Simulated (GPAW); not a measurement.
# Cd2S (P3m1) in GPAW: further runs

The runs below take Cd2S through relaxation of cell and atoms, with PBEsol.

Program: GPAW 26.7.0. These are calculated values, not measurements. Logs are shortened: lines on timing, memory, paths and dates and some standing lists are left out, and cuts for length are marked. The log counts tension as positive stress, the text compression.

## Step 1: The structure

It takes space group P3m1 (No. 156, trigonal). Conventional cell: a = 3.963 Å, b = 3.963 Å, c = 5.809 Å, α = 90.00°, β = 90.00°, γ = 120.00°. Around Cd (site symmetry 3m) lie 1 S at 2.52 Å. Around Cd (site symmetry 3m) lie 3 S at 2.60 Å. Around S (site symmetry 3m) lie 4 Cd at 2.52 to 2.60 Å.

The cell comes from a database or a generator and needn't be the stable form of this composition.

## Step 2: Relaxation of cell and atoms, PBEsol

run.py reads:

```python
from ase import Atoms
from ase.filters import FrechetCellFilter
from ase.io import write
from ase.optimize import BFGS
from gpaw import GPAW, PW, setup_paths

setup_paths.insert(0, '.')

atoms = Atoms(['Cd', 'Cd', 'S'],
              cell=[[3.962670049, 0.0, 0.0],
                    [-1.9813350245, 3.4317729293, 0.0],
                    [0.0, 0.0, 5.809192]],
              scaled_positions=[[0.3333333333, 0.6666666667, 0.932717],
                                [0.6666666667, 0.3333333333, 0.578735],
                                [0.3333333333, 0.6666666667, 0.365705]],
              pbc=True)

calc = GPAW(mode=PW(600),
            xc='PBEsol',
            kpts={'size': (6, 6, 4), 'gamma': True},
            occupations={'name': 'fermi-dirac', 'width': 0.05},
            nbands=26,
            convergence={'density': 1e-05, 'forces': 0.0001},
            maxiter=150,
            txt='gpaw.txt')
atoms.calc = calc
opt = BFGS(FrechetCellFilter(atoms), trajectory='relax.traj', logfile='-')
done = opt.run(fmax=0.02, steps=60)
calc.write('gs.gpw')
write('result.traj', atoms)
print('Converged:', done)
print('Cell:', atoms.cell.cellpar().round(4))
print('Volume:', round(atoms.get_volume(), 4))
print(atoms.get_scaled_positions().round(5))
```

Potentials or basis: PAW data sets generated in the run's folder for this functional, pw.

Command:

```console
$ gpaw-setup -f PBEsol Cd S
$ OMP_NUM_THREADS=1 python run.py
```

gpaw.txt:

```text
__  _  _
 | _ |_)|_||  |
 |__||  | ||/\| - 26.7.0

Input parameters:
  mode=PW(ecut=600.0),
  convergence={'density': 1e-05, 'forces': 0.0001},
  kpts=MonkhorstPack(size=(6, 6, 4), gamma=True),
  maxiter=150,
  nbands=26,
  occupations=Occupations(name='fermi-dirac', width=0.05),
  xc=XC(name='PBEsol')

Diagonalizing LCAO Hamiltonian
Converting LCAO to pw mode

        Cd

            Cd
        S

Atoms  # Å, Bohr magnetons
|   | symbol |         x |        y |        z |    initial magnetic moments |
|---|--------|-----------|----------|----------|-----------------------------|
| 0 |     Cd | -0.000000 | 2.287849 | 5.418332 | ( 0.0000,  0.0000,  0.0000) |
| 1 |     Cd |  1.981335 | 1.143924 | 3.361983 | ( 0.0000,  0.0000,  0.0000) |
| 2 |      S | -0.000000 | 2.287849 | 2.124451 | ( 0.0000,  0.0000,  0.0000) |

Unit cell  # Å
| periodic |         x |        y |        z |  lengths |     angles |
|----------|-----------|----------|----------|----------|------------|
|      yes |  3.962670 | 0.000000 | 0.000000 | 3.962670 |  90.000000 |
|      yes | -1.981335 | 3.431773 | 0.000000 | 3.962670 |  90.000000 |
|      yes |  0.000000 | 0.000000 | 5.809192 | 5.809192 | 120.000000 |
[... 203 lines left out ...]
Gap: 0.097 eV
Transition (v -> c):
  (s=0, k=15, n=14, [0.33, 0.33, 0.25]) -> (s=0, k=22, n=15, [0.50, 0.50, 0.25])
Direct/indirect transitions are different
Direct gap: 0.473 eV
Transition at: (s=0, k=15, n=14, [0.33, 0.33, 0.25])

Stress tensor  # eV/Ang^3
|         x |        y |         z |
|-----------|----------|-----------|
|  0.018902 | 0.000000 | -0.000000 |
|  0.000000 | 0.018902 |  0.000000 |
| -0.000000 | 0.000000 |  0.024573 |

Forces  # eV/Ang
|       x |       y |        z |
|---------|---------|----------|
| 0.00000 | 0.00000 |  0.02807 |  # Cd   0
| 0.00000 | 0.00000 | -0.12504 |  # Cd   1
| 0.00000 | 0.00000 |  0.09691 |  # S    2

Interpolating wave functions to new cell

        Cd

            Cd
        S

Atoms  # Å, Bohr magnetons
|   | symbol |         x |        y |        z |    initial magnetic moments |
|---|--------|-----------|----------|----------|-----------------------------|
| 0 |     Cd | -0.000000 | 2.282432 | 5.402062 | ( 0.0000,  0.0000,  0.0000) |
| 1 |     Cd |  1.976644 | 1.141216 | 3.349858 | ( 0.0000,  0.0000,  0.0000) |
| 2 |      S | -0.000000 | 2.282432 | 2.119295 | ( 0.0000,  0.0000,  0.0000) |

Unit cell  # Å
| periodic |         x |        y |         z |  lengths |     angles |
|----------|-----------|----------|-----------|----------|------------|
|      yes |  3.953289 | 0.000000 |  0.000000 | 3.953289 |  90.000000 |
|      yes | -1.976644 | 3.423649 | -0.000000 | 3.953289 |  90.000000 |
|      yes |  0.000000 | 0.000000 |  5.791319 | 5.791319 | 120.000000 |

Number of symmetries: 6
Symmetry operations  # r_c * U_cc + t_c -> r_c
|   | kind |            matrix            |
|---|------|------------------------------|
| 0 |  σ   |  1, 1, 0,  0,-1, 0,  0, 0, 1 |
| 1 |  E   |  1, 0, 0,  0, 1, 0,  0, 0, 1 |
| 2 |  C3  |  0, 1, 0, -1,-1, 0,  0, 0, 1 |
| 3 |  σ   |  0,-1, 0, -1, 0, 0,  0, 0, 1 |
| 4 |  σ   | -1, 0, 0,  1, 1, 0,  0, 0, 1 |
| 5 |  C3  | -1,-1, 0,  1, 0, 0,  0, 0, 1 |

BZ-sampling:
  Number of BZ points: 144
  Number of IBZ points: 24
[... 172 lines left out ...]
|         11 |        -0.477 |     2.000 |
|         12 |         0.307 |     2.000 |
[... 8 lines left out ...]
|         21 |        13.871 |     0.000 |
|         22 |        14.441 |     0.000 |
|        ... |               |           |
|         25 |        15.467 |     0.000 |

Gap: 0.107 eV
Transition (v -> c):
  (s=0, k=15, n=14, [0.33, 0.33, 0.25]) -> (s=0, k=22, n=15, [0.50, 0.50, 0.25])
Direct/indirect transitions are different
Direct gap: 0.494 eV
Transition at: (s=0, k=15, n=14, [0.33, 0.33, 0.25])

Stress tensor  # eV/Ang^3
|         x |        y |        z |
|-----------|----------|----------|
|  0.017326 | 0.000000 | 0.000000 |
| -0.000000 | 0.017326 | 0.000000 |
|  0.000000 | 0.000000 | 0.021783 |

Forces  # eV/Ang
[... 49 lines left out ...]
Transition at: (s=0, k=15, n=14, [0.33, 0.33, 0.25])

Stress tensor  # eV/Ang^3
|        x |        y |         z |
|----------|----------|-----------|
| 0.000453 | 0.000000 |  0.000000 |
| 0.000000 | 0.000453 |  0.000000 |
| 0.000000 | 0.000000 | -0.001361 |

Forces  # eV/Ang
|        x |       y |        z |
|----------|---------|----------|
| -0.00000 | 0.00000 |  0.02932 |  # Cd   0
| -0.00000 | 0.00000 | -0.00644 |  # Cd   1
|  0.00000 | 0.00000 | -0.02293 |  # S    2

Interpolating wave functions to new cell

        Cd

            Cd
        S

Atoms  # Å, Bohr magnetons
|   | symbol |         x |        y |        z |    initial magnetic moments |
|---|--------|-----------|----------|----------|-----------------------------|
| 0 |     Cd | -0.000000 | 2.222826 | 5.259672 | ( 0.0000,  0.0000,  0.0000) |
| 1 |     Cd |  1.925024 | 1.111413 | 3.299941 | ( 0.0000,  0.0000,  0.0000) |
| 2 |      S | -0.000000 | 2.222826 | 2.061303 | ( 0.0000,  0.0000,  0.0000) |
[... 435 lines left out ...]
|         11 |        -0.034 |     2.000 |
|         12 |         0.801 |     2.000 |
[... 8 lines left out ...]
|         21 |        14.914 |     0.000 |
|         22 |        15.559 |     0.000 |
|        ... |               |           |
|         25 |        16.752 |     0.000 |

Gap: 0.245 eV
Transition (v -> c):
  (s=0, k=15, n=14, [0.33, 0.33, 0.25]) -> (s=0, k=22, n=15, [0.50, 0.50, 0.25])
Direct/indirect transitions are different
Direct gap: 0.743 eV
Transition at: (s=0, k=15, n=14, [0.33, 0.33, 0.25])

Stress tensor  # eV/Ang^3
|        x |        y |         z |
|----------|----------|-----------|
| 0.000203 | 0.000000 |  0.000000 |
| 0.000000 | 0.000203 | -0.000000 |
| 0.000000 | 0.000000 | -0.001969 |

Forces  # eV/Ang
|        x |       y |        z |
|----------|---------|----------|
|  0.00000 | 0.00000 | -0.01306 |  # Cd   0
| -0.00000 | 0.00000 |  0.00206 |  # Cd   1
|  0.00000 | 0.00000 |  0.01102 |  # S    2

Interpolating wave functions to new cell

        Cd

            Cd
        S

Atoms  # Å, Bohr magnetons
|   | symbol |         x |        y |        z |    initial magnetic moments |
|---|--------|-----------|----------|----------|-----------------------------|
| 0 |     Cd | -0.000000 | 2.220273 | 5.274679 | ( 0.0000,  0.0000,  0.0000) |
| 1 |     Cd |  1.922813 | 1.110136 | 3.306474 | ( 0.0000,  0.0000,  0.0000) |
| 2 |      S | -0.000000 | 2.220273 | 2.061204 | ( 0.0000,  0.0000,  0.0000) |
[... 434 lines left out ...]
|         11 |        -0.048 |     2.000 |
|         12 |         0.781 |     2.000 |
[... 8 lines left out ...]
|         21 |        14.925 |     0.000 |
|         22 |        15.562 |     0.000 |
|        ... |               |           |
|         25 |        16.710 |     0.000 |

Gap: 0.235 eV
Transition (v -> c):
  (s=0, k=15, n=14, [0.33, 0.33, 0.25]) -> (s=0, k=22, n=15, [0.50, 0.50, 0.25])
Direct/indirect transitions are different
Direct gap: 0.734 eV
Transition at: (s=0, k=15, n=14, [0.33, 0.33, 0.25])

Stress tensor  # eV/Ang^3
|        x |         y |         z |
|----------|-----------|-----------|
| 0.000440 |  0.000000 |  0.000000 |
| 0.000000 |  0.000440 |  0.000000 |
| 0.000000 | -0.000000 | -0.000716 |

Forces  # eV/Ang
|       x |        y |        z |
|---------|----------|----------|
| 0.00000 | -0.00000 | -0.01917 |  # Cd   0
| 0.00000 |  0.00000 | -0.00970 |  # Cd   1
| 0.00000 | -0.00000 |  0.02873 |  # S    2

Interpolating wave functions to new cell

        Cd

            Cd
        S

Atoms  # Å, Bohr magnetons
|   | symbol |         x |        y |        z |    initial magnetic moments |
|---|--------|-----------|----------|----------|-----------------------------|
| 0 |     Cd | -0.000000 | 2.219029 | 5.284508 | ( 0.0000,  0.0000,  0.0000) |
| 1 |     Cd |  1.921736 | 1.109515 | 3.312429 | ( 0.0000,  0.0000,  0.0000) |
| 2 |      S | -0.000000 | 2.219029 | 2.064066 | ( 0.0000,  0.0000,  0.0000) |
[... 432 lines left out ...]
|         11 |        -0.054 |     2.000 |
|         12 |         0.780 |     2.000 |
[... 8 lines left out ...]
|         21 |        14.935 |     0.000 |
|         22 |        15.554 |     0.000 |
|        ... |               |           |
|         25 |        16.698 |     0.000 |

Gap: 0.230 eV
Transition (v -> c):
  (s=0, k=15, n=14, [0.33, 0.33, 0.25]) -> (s=0, k=22, n=15, [0.50, 0.50, 0.25])
Direct/indirect transitions are different
Direct gap: 0.729 eV
Transition at: (s=0, k=15, n=14, [0.33, 0.33, 0.25])

Stress tensor  # eV/Ang^3
|         x |         y |        z |
|-----------|-----------|----------|
|  0.000221 | -0.000000 | 0.000000 |
| -0.000000 |  0.000221 | 0.000000 |
|  0.000000 | -0.000000 | 0.000174 |

Forces  # eV/Ang
|        x |       y |        z |
|----------|---------|----------|
|  0.00000 | 0.00000 | -0.00120 |  # Cd   0
|  0.00000 | 0.00000 | -0.00676 |  # Cd   1
| -0.00000 | 0.00000 |  0.00809 |  # S    2

# Writing to gs.gpw (mode='')
```

Wall time 2.7 min (1 thread of AMD EPYC 9R45 (Zen 5), shared host); peak memory 0.32 GiB.

Results:

```
Free energy                            : -7.7000 eV
Relaxed volume                         : 24.21 Å³/atom
Relaxed cell                           : a = 3.842 Å, b = 3.842 Å, c = 5.682 Å, α = 90.00°, β = 90.00°, γ = 120.00°
Space group after relaxing (to 0.05 Å) : P3m1 (No. 156)
Energy gained by relaxing              : 22.7 meV/atom
Ionic steps                            : 15
Pressure after relaxing                : 0.0 GPa
Largest force after relaxing           : 0.008 eV/Å
Band gap on the k mesh                 : 0.23 eV, indirect (least direct gap 0.73 eV)
```

Forces in eV/Å, atoms in the order of the input:
```
Cd   0.000  0.000 -0.001
Cd   0.000  0.000 -0.007
S    0.000  0.000  0.008
```

The path:
```
step  energy change (eV)  largest force (eV/Å)  pressure (GPa)  volume (Å³)
   1              0.0000                0.1250           -3.33        79.00
   2             -0.0126                0.0820           -3.01        78.38
   3             -0.0585                0.2783            0.13        73.46
   4             -0.0603                0.2254           -0.18        73.78
   5             -0.0634                0.1285           -0.45        73.90
   6             -0.0665                0.0324           -0.44        73.50
   7             -0.0675                0.0491           -0.19        73.00
   8             -0.0676                0.0399           -0.03        72.77
   9             -0.0677                0.0293            0.02        72.71
  10             -0.0678                0.0090            0.08        72.63
  11             -0.0679                0.0131            0.08        72.60
  12             -0.0679                0.0265            0.04        72.61
  13             -0.0680                0.0287           -0.01        72.64
  14             -0.0680                0.0205           -0.04        72.66
  15             -0.0680                0.0081           -0.03        72.64
```

Final structure:
```cif
data_structure
_symmetry_space_group_name_H-M 'P 1'
_symmetry_Int_Tables_number 1
_cell_length_a 3.8423
_cell_length_b 3.8423
_cell_length_c 5.6815
_cell_angle_alpha 90.000
_cell_angle_beta 90.000
_cell_angle_gamma 120.000
_cell_volume 72.64
loop_
_atom_site_label
_atom_site_type_symbol
_atom_site_fract_x
_atom_site_fract_y
_atom_site_fract_z
_atom_site_occupancy
Cd1 Cd 0.33333 0.66667 0.93045 1
Cd2 Cd 0.66667 0.33333 0.58317 1
S1 S 0.33333 0.66667 0.36353 1
```

Caveat: the real-space grid changes only in steps as the cell moves. PBEsol gaps usually lie below the measured ones, often by a third to a half.

## Step 3: Relaxation of cell and atoms, PBEsol, target pressure 2 GPa, at which the enthalpy is minimised

run.py, as its differences from that of step 2:

```diff
@@ -4,2 +4,3 @@
 from ase.optimize import BFGS
+from ase.units import GPa
 from gpaw import GPAW, PW, setup_paths
@@ -26,3 +27,3 @@
 atoms.calc = calc
-opt = BFGS(FrechetCellFilter(atoms), trajectory='relax.traj', logfile='-')
+opt = BFGS(FrechetCellFilter(atoms, scalar_pressure=2 * GPa), trajectory='relax.traj', logfile='-')
 done = opt.run(fmax=0.02, steps=60)
```

Potentials or basis: PAW data sets generated in the run's folder for this functional, pw.

Command:

```console
$ gpaw-setup -f PBEsol Cd S
$ OMP_NUM_THREADS=1 python run.py
```

Wall time 2.8 min (1 thread of AMD EPYC 9R45 (Zen 5), shared host); peak memory 0.32 GiB.

Results (log left out):

```yaml
Free_energy: -7.6816 eV
Relaxed_volume: 23.21 Å³/atom
Relaxed_cell: a = 3.768 Å, b = 3.768 Å, c = 5.663 Å, α = 90.00°, β = 90.00°, γ = 120.00°
Space_group_after_relaxing_to_0.05_Å: P3m1 (No. 156)
Energy_change_on_relaxing_the_enthalpy_is_what_falls: -16.6 meV/atom
Ionic_steps: 15
Pressure_after_relaxing: 2.0 GPa
Largest_force_after_relaxing: 0.005 eV/Å
Band_gap_on_the_k_mesh: 0.28 eV, indirect (least direct gap 0.84 eV)
```

Forces on the atoms (eV/Å):
```
Cd   0.000  0.000 -0.001
Cd   0.000  0.000 -0.004
S    0.000  0.000  0.005
```

The path:
```tsv
step	energy change (eV)	largest force (eV/Å)	pressure (GPa)	volume (Å³)
1	0.0000	0.1250	-3.33	79.00
2	-0.0193	0.0678	-2.83	78.02
3	-0.0328	0.4678	2.70	70.29
4	-0.0501	0.3508	1.76	71.20
5	-0.0566	0.2589	1.47	71.31
6	-0.0597	0.0632	1.36	70.77
7	-0.0543	0.0945	1.72	70.21
8	-0.0505	0.0805	2.01	69.86
9	-0.0490	0.0601	2.13	69.71
10	-0.0469	0.0108	2.28	69.48
11	-0.0469	0.0423	2.25	69.43
12	-0.0484	0.0569	2.09	69.53
13	-0.0497	0.0443	1.97	69.62
14	-0.0502	0.0227	1.94	69.65
15	-0.0499	0.0047	1.96	69.62
```

Final structure:
```xyz
3
Lattice="3.7676 0.0000 0.0000 -1.8838 3.2628 0.0000 0.0000 0.0000 5.6634" Properties=species:S:1:pos:R:3 pbc="T T T"
Cd    0.0000    2.1752    5.2706
Cd    1.8838    1.0876    3.3184
S     0.0000    2.1752    2.0423
```

Levels at points of the mesh, in eV from the valence-band top:
```
           k point  band 13  band 14  band 15  band 16  band 17  band 18
(0.00, 0.00, 0.00)    -4.19    -0.53    -0.53     3.72     5.25     7.22
(0.00, 0.00, 0.50)    -0.45    -0.44    -0.44     1.41     4.89     6.81
(0.50, 0.50, 0.00)    -3.30    -1.59    -1.29     0.34     3.18     4.91
(0.50, 0.50, 0.50)    -3.97    -1.44    -1.30     1.72     3.62     4.59
```

Caveat: the real-space grid changes only in steps as the cell moves. A k mesh can miss the band edges.

## Step 4: Relaxation of cell and atoms, PBEsol, target pressure 5 GPa, at which the enthalpy is minimised

run.py, as its differences from that of step 3:

```diff
@@ -27,3 +27,3 @@
 atoms.calc = calc
-opt = BFGS(FrechetCellFilter(atoms, scalar_pressure=2 * GPa), trajectory='relax.traj', logfile='-')
+opt = BFGS(FrechetCellFilter(atoms, scalar_pressure=5 * GPa), trajectory='relax.traj', logfile='-')
 done = opt.run(fmax=0.02, steps=60)
```

Command:

```console
$ gpaw-setup -f PBEsol Cd S
$ OMP_NUM_THREADS=1 python run.py
```

It took 2.5 min on 1 thread of AMD EPYC 9R45 (Zen 5), shared host; peak memory 0.3 GiB.

It converged, with:

```
Free energy                                            : -7.6042 eV
Relaxed volume                                         : 22.01 Å³/atom
Relaxed cell                                           : a = 3.673 Å, b = 3.673 Å, c = 5.651 Å, α = 90.00°, β = 90.00°, γ = 120.00°
Space group after relaxing (to 0.05 Å)                 : P3m1 (No. 156)
Energy change on relaxing (the enthalpy is what falls) : +9.2 meV/atom
Ionic steps                                            : 14
Pressure after relaxing                                : 5.0 GPa
Largest force after relaxing                           : 0.007 eV/Å
Band gap on the k mesh                                 : 0.29 eV, indirect (least direct gap 0.86 eV)
```

Forces on the atoms (eV/Å):
```
Cd   0.000  0.000  0.004
Cd   0.000  0.000 -0.007
S    0.000  0.000  0.004
```

The path:
```
step  energy change (eV)  largest force (eV/Å)  pressure (GPa)  volume (Å³)
   1              0.0000                0.1250           -3.33        79.00
   2             -0.0284                0.0560           -2.56        77.47
   3              0.0821                0.7376            7.03        66.30
   4              0.0036                0.5051            4.56        68.19
   5             -0.0028                0.4168            4.43        68.13
   6              0.0168                0.2203            4.79        66.71
   7              0.0162                0.1554            4.91        66.69
   8              0.0194                0.0637            5.12        66.52
   9              0.0245                0.0610            5.31        66.25
  10              0.0279                0.1192            5.27        66.07
  11              0.0283                0.0998            5.07        66.01
  12              0.0276                0.0698            4.97        66.03
  13              0.0272                0.0278            4.95        66.03
  14              0.0275                0.0074            4.98        66.02
```

Final structure:
```
Cd S
1.0
     3.67290    0.00000    0.00000
    -1.83645    3.18083    0.00000
     0.00000    0.00000    5.65121
Cd S
2 1
Direct
  0.33333 0.66667 0.93131
  0.66667 0.33333 0.58918
  0.33333 0.66667 0.35666
```

Levels at points of the mesh, in eV from the valence-band top:
| k point | band 12 | band 13 | band 14 | band 15 | band 16 | band 17 | band 18 | band 19 |
| --- | --- | --- | --- | --- | --- | --- | --- | --- |
| (0.00, 0.00, 0.00) | -5.24 | -4.38 | -0.29 | -0.29 | 4.15 | 5.38 | 7.62 | 7.62 |
| (0.00, 0.00, 0.50) | -6.96 | -0.62 | -0.21 | -0.21 | 1.55 | 5.15 | 7.23 | 7.23 |
| (0.50, 0.50, 0.00) | -4.97 | -3.32 | -1.43 | -1.24 | 0.29 | 3.19 | 5.17 | 6.50 |
| (0.50, 0.50, 0.50) | -4.43 | -3.96 | -1.58 | -1.12 | 1.79 | 3.83 | 4.80 | 5.94 |

Caveat: the real-space grid changes only in steps as the cell moves; the volume moved by over 15 % at a fixed basis, so the end points are rough.

## Step 5: The runs side by side

| cell | target pressure | gap on the mesh (eV) | pressure (GPa) | largest force (eV/Å) |
| --- | --- | --- | --- | --- |
| relaxed | - | 0.23 | 0.0 | 0.01 |
| relaxed to 2 GPa | 2 GPa | 0.28 | 2.0 | - |
| relaxed to 5 GPa | 5 GPa | 0.29 | 5.0 | 0.01 |

Alike in all rows: task relaxation of cell and atoms; level PBEsol; potentials or basis PAW data sets generated in the run's folder for this functional, pw; no spin polarisation; k mesh 6 × 6 × 4; cutoff (eV) 600; smearing fermi-dirac 0.05 eV.

Caveats: the real-space grid changes only in steps as the cell moves; the volume moved by over 15 % at a fixed basis, so the end points are rough (some runs).

Absolute energies hang on the potentials; compare differences alone.
